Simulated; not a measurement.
# P: a closer look at a trial structure, part 2 of 2

The task, for P: see whether it has a gap, which orbitals make up the states near it and how charge is shared, tighten the relaxation, compute its phonons and repeat the electronic structure at other levels of theory.

DFT PBE, scalar-relativistic, plane waves, PAW.

## Step 7: Level of theory: r2SCAN

Contents of input.yaml:

```yaml
crystal:
  lattice:
    - [2.444487414, 0.0, 0.0]
    - [0.0, 2.444487414, 0.0]
    - [0.0, 0.0, 2.444487414]
  atoms:
    - { symbol: P, position: [0.0, 0.0, 0.0] }
basis:
  ecutwfc: 500
kpoints:
  mp_grid: { grid: [22, 22, 22] }
  band_path:
    path:
      - [[0.0, 0.0, 0.0], [0.0, 0.5, 0.0], [0.5, 0.5, 0.0], [0.0, 0.0, 0.0], [0.5, 0.5, 0.5], [0.0, 0.5, 0.0]]
      - [[0.5, 0.5, 0.5], [0.5, 0.5, 0.0]]
    npoints: 14
hamiltonian:
  xc: r2scan
scf:
  occupations: { method: gaussian, width: 0.1 }
  n_extra_bands: 6
output:
  forces: true
  stress: true
  eigenvalues: true
  populations: true
  dos: { projected: true, de: 0.02, nscf_kmesh: { grid: [27, 27, 27] } }
  bader: true
  write_density: true
  write_potential: true
  elf: true
  volumetric_format: npy
```

The run is started by

```console
> dft run input.yaml --threads 1 --pin off --max-ram 2560MiB --backend cpu --events-out ev --progress --plain --runs-dir out
```

The log of the run:

```text
Warning: RAYON_NUM_THREADS=1 ignored (pool sized by the plan → 1); use --threads N
scf.n_extra_bands = 6 over 3 filled bands (N_el = 5.0): the run solves 9 bands
Engine: dft, aarch64-unknown-linux-gnu
Pseudopotentials: kind: paw
Pseudopotential: P, paw, valence charge 5, recommended cutoff 500 eV (meta_gga), P.paw
Functional definition: r2SCAN
  parameter k0 = 0.174
  parameter k1 = 0.065
  parameter a1 = 4.9479
  exchange = r2scan_x(k0 = k0, k1 = k1, a1 = a1)
  correlation = r2scan_c
Crystal: 1 atoms, lattice volume = 14.607 Å³
Basis set: ecut = 500 eV, 365 PW (Γ), exchange–correlation on 72×72×72 points (64 copies of the dense FFT grid, shifted against one another)
Bands: 9, of which v1, the nominal top of the filled ones, is band 3 counted from 1 (2 counted from 0)
Symmetry: 48 space group operations
Space group: Pm-3m (ITA 221), of the structure as read, at distance tolerance 2.4e-5 Å
k-points: 364 of 10648
Non-local potential: P, projectors of the file, l = 0: 2, l = 1: 2, l = 2: 2
PAW form: soft (Blöchl's): semilocal exchange-correlation on the pseudo side does not see the compensation charge
PAW frozen core: P, regenerated for the run's functional (the file was generated under x = pbe(κ = 0.804, μ = 0.2195149727645171), c = pbe(β = 0.06672455060314922))
PAW one-centre angular grid: P, 302 points (default); XC on 160 Gauss nodes
Initial density: superposition of atomic densities (neutral atoms: chi_scale 0, normalization atom), corrected by the library's trained network
Initial wavefunctions: pseudopotential atomic-orbital guess
Functional: x = r2scan, c = r2scan; τ floored in thin density (d = 2e-4 eV/Å³)
SCF iter   1: F=—  HF=-758.995695 eV  |F-HF|=—  |Δ(HF+E_count)|=         —  Δρ=5.50e-3  dr2=2.30e-3  dr2_τ=5.41e-3  ethr=1.77e-3  ⟨swp⟩=6.4  Hψ=28172  notcnv=0  defer=83
preconditioner: auto → none  [insulator: Δε(μ)=0.097 eV  Ē_g=20.247 eV  σ=0.100 eV  W_gap=0.51  n_scr=0 (ndim 8)  ℏωp=21.7 eV  f_vac=0.000  D(μ)=0.23/eV (n_scr^D=0)  ε∞_Penn≈2.2]
SCF iter   2: F=—  HF=-759.019048 eV  |F-HF|=—  |Δ(HF+E_count)|=   2.34e-2  Δρ=3.25e-3  dr2=8.24e-4  dr2_τ=2.32e-5  ethr=4.60e-5  ⟨swp⟩=2.0  Hψ=8822  notcnv=0  defer=649
SCF iter   3: F=—  HF=-759.019419 eV  |F-HF|=—  |Δ(HF+E_count)|=   3.71e-4  Δρ=4.11e-4  dr2=1.87e-5  dr2_τ=1.44e-6  ethr=1.65e-5  ⟨swp⟩=2.0  Hψ=3524  notcnv=0  defer=649
SCF iter   4: F=—  HF=-759.019440 eV  |F-HF|=—  |Δ(HF+E_count)|=   2.08e-5  Δρ=1.10e-4  dr2=1.30e-6  dr2_τ=6.29e-8  ethr=3.74e-7  ⟨swp⟩=2.0  Hψ=3535  notcnv=0  defer=649
iter 5 did not close the SCF: its close was put off for the readings that it lacked (scf_convergence_deferred on its scf_iter line)
SCF iter   5: F=-759.019441 eV  HF=-759.019441 eV  |F-HF|=5.24e-9  |Δ(HF+E_count)|=   1.64e-6  Δρ=6.51e-6  dr2=2.96e-9  dr2_τ=2.47e-10  ethr=2.61e-8  ⟨swp⟩=2.6  Hψ=3510  notcnv=0  defer=649
SCF iter   6: F=-759.019441 eV  HF=-759.019441 eV  |F-HF|=2.96e-11  |Δ(HF+E_count)|=   5.83e-9  Δρ=6.66e-7  dr2=6.01e-11  dr2_τ=2.03e-12  ethr=5.92e-11  ⟨swp⟩=10.0  Hψ=21973  notcnv=0
SCF 1 converged in 6 iterations: F = -759.019441 eV  dr2 = 6.01e-11
NSCF: frozen V_eff on 86 k-points
NSCF: frozen V_eff on 560 k-points
SCF converged after 6 iterations
Free energy (F): -759.019441 eV
Harris-Foulkes:  -759.019441 eV  (|F-HF|=2.96e-11)
Internal energy: -759.018260 eV  (E = F + TS)
E sigma→0 (E₀):  -759.018851 eV
Entropy (-TS):   -0.001181 eV (-1.181 meV/atom)
Fermi energy:    10.914858 eV
--- Per-component energies (eV) ---
  E_band       = 19.437410
  E_kinetic    = 71.352165
  E_local      = -25.082641  (includes V_loc(G=0)·N_el)
  E_nonlocal   = 32.619481
  E_hartree    = 5.702901
  E_xc         = -58.978202
  E_vxc        = -66.197722  (∫ρ·V_xc dr)
  E_paw        = -575.621668  (= ΣΔE_a)
  E_vpaw       = -7.735467  (= ΣTr[D̂ρ^β])
  E_aug_tail   = 0.000000  (compensation charges beyond the density's cutoff)
  E_vtau       = 3.075823  (kinetic-family band-sum trace: ∫τ·v_τ [+ j·A + Jᵃ·Aᵃ] dr)
  E_ewald      = -208.919453
  E_core_change = -0.090842  (= ΣΔE_core)
  E_smearing   = -0.001181  (= −TS)
  E_closure    = 0.000000  (closes the sum)
  Σ components = -759.019441   (vs F -759.019441, Δ=0.00e0)
--- Forces (eV/Å), atoms counted from 1 ---
  atom   1  P      0.00000000     0.00000000     0.00000000
  max |Σ_I F_I| component: 1.06e-33 eV/Å
--- Stress (GPa, compression-positive) ---
       -1.277637       0.000000       0.000000
       -0.000000      -1.277637       0.000000
        0.000000       0.000000      -1.277637
  P = ⅓ Tr σ = -1.2776 GPa (-12.776 kbar)
--- Band table (eV; the first three rows and the last of 364) ---
  k-point 0: bands = ["-6.3512", "16.2704", "16.2704", "16.2704", "18.0053", "18.0053", "26.4946", "35.7995", "35.7995"]
  k-point 1: bands = ["-6.3018", "15.1698", "16.3098", "16.3098", "18.0436", "19.0521", "26.6542", "35.4641", "35.4641"]
  k-point 2: bands = ["-6.1537", "13.4995", "16.4273", "16.4273", "18.1576", "20.5401", "27.1480", "34.5909", "34.5909"]
  k-point 363: bands = ["8.5791", "8.5791", "8.5791", "9.4661", "15.9397", "15.9397", "15.9397", "22.8488", "42.5255"]
--- Löwdin populations: 1 site ---
  site symbol       q [e]
     0      P      4.9163
  spilling = 0.016738 (of n_electrons = 5.000000)
--- Bader charges: 1 site ---
  site symbol  charge [e]  shift [e]
     0      P      0.0000     0.0000
  estimated error of the sums over rays = 7.1e-7 e
```

It took 14 s on 1 thread of Arm Neoverse V2, shared host; peak memory 0.35 GiB.

By site:

| atom | Löwdin electrons | Bader charge (e) | Bader volume (Å³) |
| --- | --- | --- | --- |
| P1 | 4.92 | +0.00 | 14.6 |

bands.tsv at the labelled points (eV, zero at the Fermi level; the bands nearest the Fermi level):

```tsv
point	band 1	band 2	band 3	band 4	band 5	band 6	band 7
Γ	-17.27	5.36	5.36	5.36	7.09	7.09	15.58
X	-12.75	-9.01	8.37	8.37	9.65	14.91	14.91
M	-7.77	-5.54	-5.54	1.32	11.19	17.41	17.41
Γ	-17.27	5.36	5.36	5.36	7.09	7.09	15.58
R	-2.34	-2.34	-2.34	-1.45	5.03	5.03	5.03
X	-12.75	-9.01	8.37	8.37	9.65	14.91	14.91
R	-2.34	-2.34	-2.34	-1.45	5.03	5.03	5.03
M	-7.77	-5.54	-5.54	1.32	11.19	17.41	17.41
```

States per cell in windows of 1 eV, from dos.tsv and pdos.tsv (zero at the Fermi level):

| from | to | total | P 3s | P 3p |
| --- | --- | --- | --- | --- |
| -8 | -7 | 0.28 | 0.06 | 0.22 |
| -7 | -6 | 0.34 | 0.05 | 0.29 |
| -6 | -5 | 0.46 | 0.04 | 0.41 |
| -5 | -4 | 0.45 | 0.04 | 0.40 |
| -4 | -3 | 0.42 | 0.05 | 0.37 |
| -3 | -2 | 0.43 | 0.06 | 0.36 |
| -2 | -1 | 0.38 | 0.05 | 0.31 |
| -1 | 0 | 0.32 | 0.04 | 0.26 |
| 0 | 1 | 0.29 | 0.04 | 0.22 |
| 1 | 2 | 0.34 | 0.06 | 0.22 |
| 2 | 3 | 0.41 | 0.06 | 0.22 |
| 3 | 4 | 0.46 | 0.06 | 0.23 |
| 4 | 5 | 0.52 | 0.05 | 0.26 |
| 5 | 6 | 0.60 | 0.04 | 0.31 |

Below -8 eV lie 2 or so more states.

Density in a lattice plane of the grid's cell (edges 2.44 and 2.44 Å, at 0.000 of the third edge), which holds P.

Ten even steps from '0' (0.03 e/Å³) to '9' (0.73 e/Å³):
```
011358999877777899985311
223568998776667789986532
445688987765556778988654
777888876654445667888877
999988765444344456788999
999887654333333345678899
998876543322222334567889
887765433222222233456778
776654432221112223445667
776654332211111223345667
776654432221112223445667
887765433222222233456778
998876543322222334567889
999887654333333345678899
999988765444344456788999
777888876654445667888877
445688987765556778988654
223568998776667789986532
011358999877777899985311
001357999887778899975310
```
Columns run along the first of these edges and rows up along the second, over one cell in 24 and 20 even steps from the bottom left corner. Atoms in the plane (fractional): P at (0.00, 0.00).

ELF in the same plane.

Values, 12 rows by 12 columns:
```
0.02 0.03 0.25 0.69 0.83 0.80 0.78 0.80 0.83 0.69 0.25 0.03
0.18 0.25 0.50 0.72 0.77 0.72 0.68 0.72 0.77 0.72 0.50 0.25
0.67 0.69 0.72 0.72 0.66 0.56 0.51 0.56 0.66 0.72 0.72 0.69
0.85 0.83 0.77 0.66 0.51 0.37 0.31 0.37 0.51 0.66 0.77 0.83
0.83 0.80 0.72 0.56 0.37 0.21 0.16 0.21 0.37 0.56 0.72 0.80
0.81 0.78 0.68 0.51 0.31 0.16 0.11 0.16 0.31 0.51 0.68 0.78
0.83 0.80 0.72 0.56 0.37 0.21 0.16 0.21 0.37 0.56 0.72 0.80
0.85 0.83 0.77 0.66 0.51 0.37 0.31 0.37 0.51 0.66 0.77 0.83
0.67 0.69 0.72 0.72 0.66 0.56 0.51 0.56 0.66 0.72 0.72 0.69
0.18 0.25 0.50 0.72 0.77 0.72 0.68 0.72 0.77 0.72 0.50 0.25
0.02 0.03 0.25 0.69 0.83 0.80 0.78 0.80 0.83 0.69 0.25 0.03
0.00 0.02 0.18 0.67 0.85 0.83 0.81 0.83 0.85 0.67 0.18 0.02
```
Columns run along the first of these edges and rows up along the second, over one cell in 12 and 12 even steps from the bottom left corner. Atoms in the plane (fractional): P at (0.00, 0.00).

Both are smooth fields of the valence electrons: close to the nuclei they are not physical.

The highest ELF values outside the cores: 0.86 in the shell around P, 0.8 Å from P.

## Step 8: The same geometry with PBEsol

input.yaml, as its differences from that of step 7:

```diff
@@ -8,3 +8,3 @@
 basis:
-  ecutwfc: 500
+  ecutwfc: 420
 kpoints:
@@ -17,3 +17,3 @@
 hamiltonian:
-  xc: r2scan
+  xc: pbesol
 scf:
@@ -28,5 +28 @@
   bader: true
-  write_density: true
-  write_potential: true
-  elf: true
-  volumetric_format: npy
```

The run is started by

```console
> dft run input.yaml --threads 1 --pin off --max-ram 2560MiB --backend cpu --events-out ev --progress --plain --runs-dir out
```

The log of the run (excerpt; [...] marks lines left out):

```text
Warning: RAYON_NUM_THREADS=1 ignored (pool sized by the plan → 1); use --threads N
scf.n_extra_bands = 6 over 3 filled bands (N_el = 5.0): the run solves 9 bands
[...]
Pseudopotentials: kind: paw
Pseudopotential: P, paw, valence charge 5, recommended cutoff 420 eV (normal), P.paw
Functional definition: PBEsol
[...]
Crystal: 1 atoms, lattice volume = 14.607 Å³
Basis set: ecut = 420 eV, 257 PW (Γ), exchange–correlation on 36×36×36 points (8 copies of the dense FFT grid, shifted against one another)
Bands: 9, of which v1, the nominal top of the filled ones, is band 3 counted from 1 (2 counted from 0)
Symmetry: 48 space group operations
Space group: Pm-3m (ITA 221), of the structure as read, at distance tolerance 2.4e-5 Å
k-points: 364 of 10648
[...]
SCF iter   1: F=—  HF=-740.058171 eV  |F-HF|=—  |Δ(HF+E_count)|=         —  Δρ=1.12e-3  dr2=8.10e-5  ethr=1.77e-3  ⟨swp⟩=6.3  Hψ=27391  notcnv=0  defer=109
[...]
NSCF: frozen V_eff on 86 k-points
NSCF: frozen V_eff on 560 k-points
SCF converged after 6 iterations
Free energy (F): -740.058192 eV
[...]
E sigma→0 (E₀):  -740.057609 eV
Entropy (-TS):   -0.001167 eV (-1.167 meV/atom)
Fermi energy:    10.871189 eV
[...]
--- Forces (eV/Å), atoms counted from 1 ---
  atom   1  P     -0.00000000    -0.00000000     0.00000000
[...]
--- Stress (GPa, compression-positive) ---
       -3.576764       0.000000       0.000000
        0.000000      -3.576764       0.000000
        0.000000       0.000000      -3.576764
  P = ⅓ Tr σ = -3.5768 GPa (-35.768 kbar)
--- Band table (eV; the first three rows and the last of 364) ---
  k-point 0: bands = ["-5.5669", "15.8977", "15.8977", "15.8977", "17.6365", "17.6365", "24.9310", "34.3890", "34.3890"]
[...]
--- Löwdin populations: 1 site ---
  site symbol       q [e]
     0      P      4.9172
  spilling = 0.016563 (of n_electrons = 5.000000)
--- Bader charges: 1 site ---
  site symbol  charge [e]  shift [e]
     0      P      0.0000     0.0000
  estimated error of the sums over rays = 6.3e-7 e
```

Wall time 8.3 s (1 thread of Arm Neoverse V2, shared host); peak memory 0.31 GiB.

Per atom:

| atom | Löwdin electrons | Bader charge (e) | Bader volume (Å³) |
| --- | --- | --- | --- |
| P1 | 4.92 | +0.00 | 14.6 |

From bands.tsv, the levels nearest the Fermi level at the path's corners, in eV from the Fermi level:

```tsv
point	band 1	band 2	band 3	band 4	band 5	band 6	band 7
Γ	-16.44	5.03	5.03	5.03	6.76	6.76	14.06
X	-12.11	-8.65	7.84	7.84	9.28	14.13	14.13
M	-7.43	-5.23	-5.23	0.92	10.44	16.55	16.55
Γ	-16.44	5.03	5.03	5.03	6.76	6.76	14.06
R	-2.12	-2.12	-2.12	-1.64	4.62	4.62	4.62
X	-12.11	-8.65	7.84	7.84	9.28	14.13	14.13
R	-2.12	-2.12	-2.12	-1.64	4.62	4.62	4.62
M	-7.43	-5.23	-5.23	0.92	10.44	16.55	16.55
```

States per cell in windows of 1 eV, from dos.tsv and pdos.tsv (zero at the Fermi level):

```csv
from,to,total,P 3s,P 3p
-8,-7,0.29,0.08,0.20
-7,-6,0.33,0.05,0.27
-6,-5,0.44,0.05,0.39
-5,-4,0.47,0.05,0.42
-4,-3,0.45,0.05,0.39
-3,-2,0.45,0.06,0.38
-2,-1,0.41,0.06,0.34
-1,0,0.34,0.05,0.27
0,1,0.32,0.05,0.24
1,2,0.40,0.07,0.24
2,3,0.46,0.07,0.25
3,4,0.50,0.06,0.26
4,5,0.58,0.05,0.29
5,6,0.62,0.03,0.33
```

A further 2 or so states lie below the table's range.

## Step 9: Changing settings: xc_grid 2, occupations.width 0.005

Contents of input.yaml:

```yaml
crystal:
  lattice:
    - [2.444487414, 0.0, 0.0]
    - [0.0, 2.444487414, 0.0]
    - [0.0, 0.0, 2.444487414]
  atoms:
    - { symbol: P, position: [0.0, 0.0, 0.0] }
basis:
  ecutwfc: 420
  xc_grid: 2
kpoints:
  mp_grid: { grid: [22, 22, 22] }
hamiltonian:
  xc: pbesol
scf:
  occupations: { method: gaussian, width: 0.005 }
output:
  forces: true
  eigenvalues: true
  stress: true
```

The run is started by

```console
> dft run input.yaml --threads 1 --pin off --max-ram 2560MiB --backend cpu --events-out ev --progress --plain --runs-dir out
```

The log of the run (excerpt; [...] marks lines left out):

```text
Warning: RAYON_NUM_THREADS=1 ignored (pool sized by the plan → 1); use --threads N
[...]
Pseudopotentials: kind: paw
Pseudopotential: P, paw, valence charge 5, recommended cutoff 420 eV (normal), P.paw
Functional definition: PBEsol
[...]
Crystal: 1 atoms, lattice volume = 14.607 Å³
Basis set: ecut = 420 eV, 257 PW (Γ), exchange–correlation on 36×36×36 points (8 copies of the dense FFT grid, shifted against one another)
Bands: 7, of which v1, the nominal top of the filled ones, is band 3 counted from 1 (2 counted from 0)
Symmetry: 48 space group operations
Space group: Pm-3m (ITA 221), of the structure as read, at distance tolerance 2.4e-5 Å
k-points: 364 of 10648
[...]
SCF iter   1: F=—  HF=-740.057758 eV  |F-HF|=—  |Δ(HF+E_count)|=         —  Δρ=1.13e-3  dr2=7.96e-5  ethr=1.77e-3  ⟨swp⟩=6.3  Hψ=24666  notcnv=0
[...]
SCF iter   6: F=-740.057711 eV  HF=-740.057711 eV  |F-HF|=4.94e-10  |Δ(HF+E_count)|=  5.05e-10  Δρ=2.24e-6  dr2=9.62e-10  ethr=1.70e-11  ⟨swp⟩=3.5  Hψ=10801  notcnv=0
[...]
SCF converged after 6 iterations
Free energy (F): -740.057711 eV
[...]
E sigma→0 (E₀):  -740.057708 eV
Entropy (-TS):   -0.000006 eV (-0.006 meV/atom)
Fermi energy:    10.861220 eV
[...]
--- Forces (eV/Å), atoms counted from 1 ---
  atom   1  P      0.00000000    -0.00000000     0.00000000
[...]
--- Stress (GPa, compression-positive) ---
       -3.561721       0.000000       0.000000
        0.000000      -3.561721       0.000000
        0.000000       0.000000      -3.561721
  P = ⅓ Tr σ = -3.5617 GPa (-35.617 kbar)
--- Band table (eV; the first three rows and the last of 364) ---
  k-point 0: bands = ["-5.5668", "15.8978", "15.8978", "15.8978", "17.6365", "17.6365", "24.9311"]
[...]
```

Run time: 2.4 s. Hardware: 1 thread of Arm Neoverse V2, shared host; peak memory 0.3 GiB.

| run | ending | energy change | pressure (GPa) | gap (eV) | force (eV/Å) | cycles | time |
| --- | --- | --- | --- | --- | --- | --- | --- |
| step 8 | converged | 0 | -3.6 | 0.00 | 0.00 | 6 | 8.3 s |
| variant | converged | -0.1 meV/atom (σ→0) | -3.6 | 0.00 | 0.00 | 6 | 2.4 s |

Changing the smearing hardly moves the energy: -0.1 meV/atom.

## Step 10: The levels side by side

| level | gap (eV) | pressure (GPa) | CPU time | against the first |
| --- | --- | --- | --- | --- |
| PBE | 0.00 | 0.0 | 8.4 s | × 1 |
| r2SCAN | 0.00 | -1.3 | 14 s | × 1.6 |
| PBEsol | 0.00 | -3.6 | 8.3 s | × 0.99 |

All at the geometry relaxed with the first.

## Step 11: Outcome

What follows sums up all 2 parts.

| quantity | value |
| --- | --- |
| gap | none (metal) |
| states at the Fermi level | 0.31 per eV per cell |
| Bader charges | P +0.00 e |
| highest frequency on the q mesh | 339 cm⁻¹ |
| lowest mode on the q mesh | 238i cm⁻¹ at q = (-0.500, -0.500, -0.500) |
| gap (r2SCAN) | none (metal) |
| states at the Fermi level (r2SCAN) | 0.29 per eV per cell |
| Bader charges (r2SCAN) | P +0.00 e |
| gap (PBEsol) | none (metal) |
| states at the Fermi level (PBEsol) | 0.31 per eV per cell |
| Bader charges (PBEsol) | P +0.00 e |

In words: Bands cross the Fermi level: a metal at this level of theory. Of the projected weight within 0.25 eV of the Fermi level, the largest part is P 3p (85 %). The structure is dynamically unstable: at q = (-0.50, -0.50, -0.50) a mode is imaginary, 238i cm⁻¹, so a larger cell with that distortion lies lower. All levels find a metal. At this fixed cell PBEsol gives -3.6 GPa, so it would relax to a smaller volume. In a metal such response values depend on mesh and smearing, which were not converged here.
